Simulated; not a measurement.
# C3H9ClS3Zr: one molecule under many settings, part 2 of 2

Gaussian basis; the settings change from run to run. The steps go on from the part before.

### Step 8. rPW86-PBE/def2-TZVPD

Options: atoms shaken by 0.15 Å, D3(BJ) dispersion.

The input, in.yaml:

```yaml
crystal:
  periodic: [false, false, false]
  atoms:
    - {symbol: C, position_ang: [-2.065468, -0.564313, 1.164320]}
    - {symbol: S, position_ang: [-1.651313, -0.520099, -0.510303]}
    - {symbol: Zr, position_ang: [0.644283, 0.675377, 0.447951]}
    - {symbol: Cl, position_ang: [0.159045, 2.455604, 1.545979]}
    - {symbol: S, position_ang: [1.591948, 1.140036, -1.668285]}
    - {symbol: C, position_ang: [0.393013, 2.759248, -1.981148]}
    - {symbol: S, position_ang: [2.091449, -0.666320, 1.120429]}
    - {symbol: C, position_ang: [1.610171, -2.535596, 0.628565]}
    - {symbol: H, position_ang: [-3.041638, -0.254767, 1.557537]}
    - {symbol: H, position_ang: [-1.266721, -0.302200, 1.730404]}
    - {symbol: H, position_ang: [-2.081411, -1.789360, 1.447901]}
    - {symbol: H, position_ang: [-0.342620, 2.472373, -3.227429]}
    - {symbol: H, position_ang: [0.656114, 3.528318, -1.955189]}
    - {symbol: H, position_ang: [-0.507952, 2.297871, -1.581864]}
    - {symbol: H, position_ang: [2.557475, -2.521291, 0.031759]}
    - {symbol: H, position_ang: [0.667858, -2.457512, -0.102997]}
    - {symbol: H, position_ang: [1.548663, -2.969378, 1.253895]}
basis:
  gaussian: {orbitals: def2-TZVPD}
hamiltonian: {xc: {name: rPW86-PBE}, dispersion: d3bj}
output: {forces: true}
```

Run with:

```bash
$ dft run in.yaml --threads 4 --pin off --events-out ev --progress --plain --max-ram 46080MiB --backend cuda --devices 0, --max-vram 37GiB
```

The log of the run (excerpt; [...] marks lines left out):

```text
Functional definition: rPW86-PBE
  name "rPW86-PBE"
  cite "Murray, Lee & Langreth, J. Chem. Theory Comput. 5, 2754 (2009) doi:10.1021/ct900365q"
  cite "Perdew, Burke & Ernzerhof, Phys. Rev. Lett. 77, 3865 (1996) doi:10.1103/PhysRevLett.77.3865"
  parent pbe
[...]
2461 factors; their error is unknown
[...]
mean field -49614.45632198 eV, -1823.2976399464 hartree, gradient 3.0e-5 eV, S^2 0.000000; 0 other end points of the search recorded, 0 dependent functions left out
[...]
reference -49614.45653444 eV, -1823.2976477542 hartree; 52, 52 occupied and 364, 364 virtual orbitals, 2461 factors
Total energy: -49615.14900023 eV, -1823.3230954025 hartree
Atom 0 at    -2.065468    -0.564313     1.164320 Å, force    -2.705075    -5.460748     0.921011 eV/Å
Atom 1 at    -1.651313    -0.520099    -0.510303 Å, force     1.663704     1.317013    -1.840476 eV/Å
[...]
Atom 7 at     1.610171    -2.535596     0.628565 Å, force     2.109028    19.745360   -27.901231 eV/Å
Atom 8 at    -3.041638    -0.254767     1.557537 Å, force     0.230917     0.657440    -0.321535 eV/Å
Atom 9 at    -1.266721    -0.302200     1.730404 Å, force     2.212607     1.382212     2.557618 eV/Å
Atom 10 at    -2.081411    -1.789360     1.447901 Å, force    -0.137785     2.628744    -0.360047 eV/Å
Atom 11 at    -0.342620     2.472373    -3.227429 Å, force     2.699562     1.048478     2.548451 eV/Å
Atom 12 at     0.656114     3.528318    -1.955189 Å, force     7.337882    20.637250     1.152757 eV/Å
Atom 13 at    -0.507952     2.297871    -1.581864 Å, force    -0.057271     1.242684     1.236383 eV/Å
Atom 14 at     2.557475    -2.521291     0.031759 Å, force    -0.993853    -1.333948     0.351369 eV/Å
Atom 15 at     0.667858    -2.457512    -0.102997 Å, force     1.935896    -0.314848     1.707397 eV/Å
Atom 16 at     1.548663    -2.969378     1.253895 Å, force    -2.371899   -17.546438    25.433964 eV/Å
Dipole moment:     0.099852    -0.337713     0.383615 e Å
```

It took 3.7 s on 1 × H100 (card shared with other runs) with 4 threads of AMD EPYC 7R13, shared host.

Largest force 34.246 eV/Å, dipole 2.50 D.

### Step 9. wB97X-V/x2c-TZVPPall

Set apart from the defaults: multiplicity 3, a grid of angular degree 47, high accuracy.

The input, in.yaml:

```yaml
crystal:
  periodic: [false, false, false]
  atoms:
    - {symbol: C, position_ang: [-2.076718, -0.687773, 1.275222]}
    - {symbol: S, position_ang: [-1.543893, -0.493425, -0.461668]}
    - {symbol: Zr, position_ang: [0.452163, 0.657075, 0.243943]}
    - {symbol: Cl, position_ang: [-0.004316, 2.457672, 1.701218]}
    - {symbol: S, position_ang: [1.527668, 1.352785, -1.775420]}
    - {symbol: C, position_ang: [0.177860, 2.542232, -2.089463]}
    - {symbol: S, position_ang: [1.927853, -0.927665, 1.299628]}
    - {symbol: C, position_ang: [1.639363, -2.522833, 0.464307]}
    - {symbol: H, position_ang: [-2.968099, -0.087489, 1.448653]}
    - {symbol: H, position_ang: [-1.314003, -0.381531, 2.001760]}
    - {symbol: H, position_ang: [-2.292438, -1.740221, 1.454436]}
    - {symbol: H, position_ang: [-0.256851, 2.326296, -3.064201]}
    - {symbol: H, position_ang: [0.582347, 3.552796, -2.069885]}
    - {symbol: H, position_ang: [-0.633897, 2.489596, -1.351822]}
    - {symbol: H, position_ang: [2.498364, -2.741178, -0.168476]}
    - {symbol: H, position_ang: [0.734167, -2.505298, -0.140025]}
    - {symbol: H, position_ang: [1.550430, -3.291049, 1.231794]}
basis:
  gaussian: {orbitals: x2c-TZVPPall, final_grid: {core_spheres: 20, valence_spheres: 16, degree: 47}}
magnetization: {spin_polarized: true, initial_magnetization: 2}
hamiltonian: {xc: {name: wB97X-V}}
accuracy: high
output: {forces: true}
```

The command is unchanged.

The log of the run (excerpt; [...] marks lines left out):

```text
Functional definition: wB97X-V
  name "wB97X-V"
  cite "Mardirossian & Head-Gordon, Phys. Chem. Chem. Phys. 16, 9904 (2014) doi:10.1039/C3CP54374A"
  cite "Becke, J. Chem. Phys. 107, 8554 (1997) doi:10.1063/1.475007"
  cite "Vydrov & Van Voorhis, J. Chem. Phys. 133, 244103 (2010) doi:10.1063/1.3521275"
[...]
      + integral(e_c_pw_opposite_spin*poly(b97_u_opposite, cos0, cos1)) + vv10(b, c)
8124 factors; integrals over basis functions are off by at most 9.6e-8 eV
916 factors; integrals over basis functions are off by at most 6.3e-9 eV
[...]
mean field -146324.63386624 eV, -5377.3311121852 hartree, gradient 2.0e-8 eV, S^2 2.006126; 6 other end points of the search recorded, 0 dependent functions left out
[...]
reference -146324.63386596 eV, -5377.3311121750 hartree; 67, 65 occupied and 399, 401 virtual orbitals, 8124 factors
Total energy: -146324.63386596 eV, -5377.3311121750 hartree
[...]
Atom 7 at     1.639363    -2.522833     0.464307 Å, force     0.007550     0.115947    -0.050379 eV/Å
Atom 8 at    -2.968099    -0.087489     1.448653 Å, force     0.008557    -0.000385     0.072953 eV/Å
Atom 9 at    -1.314003    -0.381531     2.001760 Å, force     0.058385     0.091817     0.099267 eV/Å
Atom 10 at    -2.292438    -1.740221     1.454436 Å, force    -0.057520    -0.021560     0.106925 eV/Å
Atom 11 at    -0.256851     2.326296    -3.064201 Å, force    -0.013594     0.016501    -0.011587 eV/Å
Atom 12 at     0.582347     3.552796    -2.069885 Å, force    -0.011209     0.014374    -0.006831 eV/Å
Atom 13 at    -0.633897     2.489596    -1.351822 Å, force     0.009435    -0.007742     0.017785 eV/Å
Atom 14 at     2.498364    -2.741178    -0.168476 Å, force     0.252696    -0.067433    -0.011633 eV/Å
Atom 15 at     0.734167    -2.505298    -0.140025 Å, force    -0.002550     0.183544     0.015805 eV/Å
Atom 16 at     1.550430    -3.291049     1.231794 Å, force     0.176828    -0.089525     0.139907 eV/Å
Dipole moment:     0.224023    -1.023890     0.250655 e Å
```

Run time: 35 s. Hardware: 1 × H100 (card shared with other runs) with 4 threads of AMD EPYC 7R13, shared host; peak host memory 2.5 GiB.

Largest force 2.384 eV/Å, dipole 5.18 D, ⟨S²⟩ 2.006.

### Step 10. PBE0-DH/cc-pVTZ-DK

Options: finite nuclei.

Changes to in.yaml since step 9:

```diff
@@ -21,6 +21,4 @@
 basis:
-  gaussian: {orbitals: x2c-TZVPPall, final_grid: {core_spheres: 20, valence_spheres: 16, degree: 47}}
-magnetization: {spin_polarized: true, initial_magnetization: 2}
-hamiltonian: {xc: {name: wB97X-V}}
-accuracy: high
+  gaussian: {orbitals: cc-pVTZ-DK, nuclear_model: gaussian}
+hamiltonian: {xc: {name: PBE0-DH}}
 output: {forces: true}
```

Same command.

The log of the run (excerpt; [...] marks lines left out):

```text
Functional definition: PBE0-DH
  name "PBE0-DH"
  cite "Brémond & Adamo, J. Chem. Phys. 135, 024106 (2011) doi:10.1063/1.3604569"
  cite "Perdew, Burke & Ernzerhof, Phys. Rev. Lett. 77, 3865 (1996) doi:10.1103/PhysRevLett.77.3865"
[...]
2563 factors; integrals over basis functions are off by at most 1.1e-3 eV
[...]
mean field -146299.33833612 eV, -5376.4015185994 hartree, gradient 8.2e-6 eV, S^2 0.000000; 0 other end points of the search recorded, 0 dependent functions left out
37 core orbitals not correlated: weight in the atoms' cores, before any rotation towards them, 1.000 or more for the frozen orbitals, at most 0.000 for the correlated occupied ones
reference -146299.33837172 eV, -5376.4015199075 hartree; 29, 29 occupied and 363, 363 virtual orbitals, 2563 factors
second order -55.12348671 eV of doubles, -0.00000000 eV of singles
[...]
Atom 7 at     1.639363    -2.522833     0.464307 Å, force    -0.005496    -0.142071    -0.066270 eV/Å
Atom 8 at    -2.968099    -0.087489     1.448653 Å, force     0.121346    -0.083012    -0.030738 eV/Å
Atom 9 at    -1.314003    -0.381531     2.001760 Å, force    -0.084950    -0.031228    -0.097636 eV/Å
Atom 10 at    -2.292438    -1.740221     1.454436 Å, force     0.028126     0.145014    -0.030504 eV/Å
Atom 11 at    -0.256851     2.326296    -3.064201 Å, force     0.065824     0.027087     0.134088 eV/Å
Atom 12 at     0.582347     3.552796    -2.069885 Å, force    -0.050023    -0.143755    -0.003080 eV/Å
Atom 13 at    -0.633897     2.489596    -1.351822 Å, force     0.106109    -0.003465    -0.079201 eV/Å
Atom 14 at     2.498364    -2.741178    -0.168476 Å, force    -0.119935     0.034520     0.093817 eV/Å
Atom 15 at     0.734167    -2.505298    -0.140025 Å, force     0.124604     0.003297     0.085485 eV/Å
Atom 16 at     1.550430    -3.291049     1.231794 Å, force     0.015433     0.117052    -0.104718 eV/Å
Dipole moment:    -0.338971    -0.276783    -0.111714 e Å
```

It took 15 s on 1 × H100 (card shared with other runs) with 4 threads of AMD EPYC 7R13, shared host; peak host memory 3.2 GiB.

Largest force 0.158 eV/Å, dipole 2.17 D.

### Step 11. All runs side by side

| level | charge | multiplicity | geometry | functions | energy (eV) | time |
| --- | --- | --- | --- | --- | --- | --- |
| revPBE/cc-pVTZ-DK | 0 | 1 | shaken | 429 | -146317.172 | 23 s |
| wB97/STO-3G | 0 | 3 | scaled | 87 | -143128.228 | 49 s |
| PBE0/ANO-RCC-VTZP | 0 | 1 | relaxed, point charge | 420 | -146314.109 | 11 s |
| wPBEh/def2-SVPD | 0 | 1 | relaxed | 274 | -49539.840 | 3.1 s |
| B2PLYP/def2-TZVPP | -1 | 2 | scaled, point charge | 443 | -49556.684 | 26 s |
| SVWN5/def2-mTZVP | 0 | 1 | scaled | 205 | -49384.880 | 2 s |
| rPW86-PBE/def2-TZVPD | 0 | 1 | shaken | 416 | -49615.149 | 3.7 s |
| wB97X-V/x2c-TZVPPall | 0 | 3 | relaxed | 466 | -146324.634 | 35 s |
| PBE0-DH/cc-pVTZ-DK | 0 | 1 | relaxed | 429 | -146306.229 | 15 s |

### Step 12. Results

The summary covers parts 1 to 2.

| quantity | value |
| --- | --- |
| runs | 9 |
| quickest | SVWN5/def2-mTZVP, 2 s |
| slowest | wB97/STO-3G, 49 s |
| spread of total energies, same state and geometry | 96766.4 eV |
| dipole, same state and geometry | 2.17 to 2.19 D |

**Reading.** wB97/STO-3G took 24 times as long as SVWN5/def2-mTZVP. The jobs differ in tasks and options as well as level. Total energies at one charge and spin differ by 96766 eV between levels, so only differences within one level mean anything. Some of these runs are scalar-relativistic and others not, which shifts the totals of all-electron atoms past neon by several eV an atom and more; core potentials, where a basis has them, take the core out of the total altogether. At the PBE0-D4/def2-TZVP geometry and in the same state, the sound runs without point charges leave forces up to 0.28 eV/Å (wPBEh/def2-SVPD), against 34.2 eV/Å where the atoms were moved.
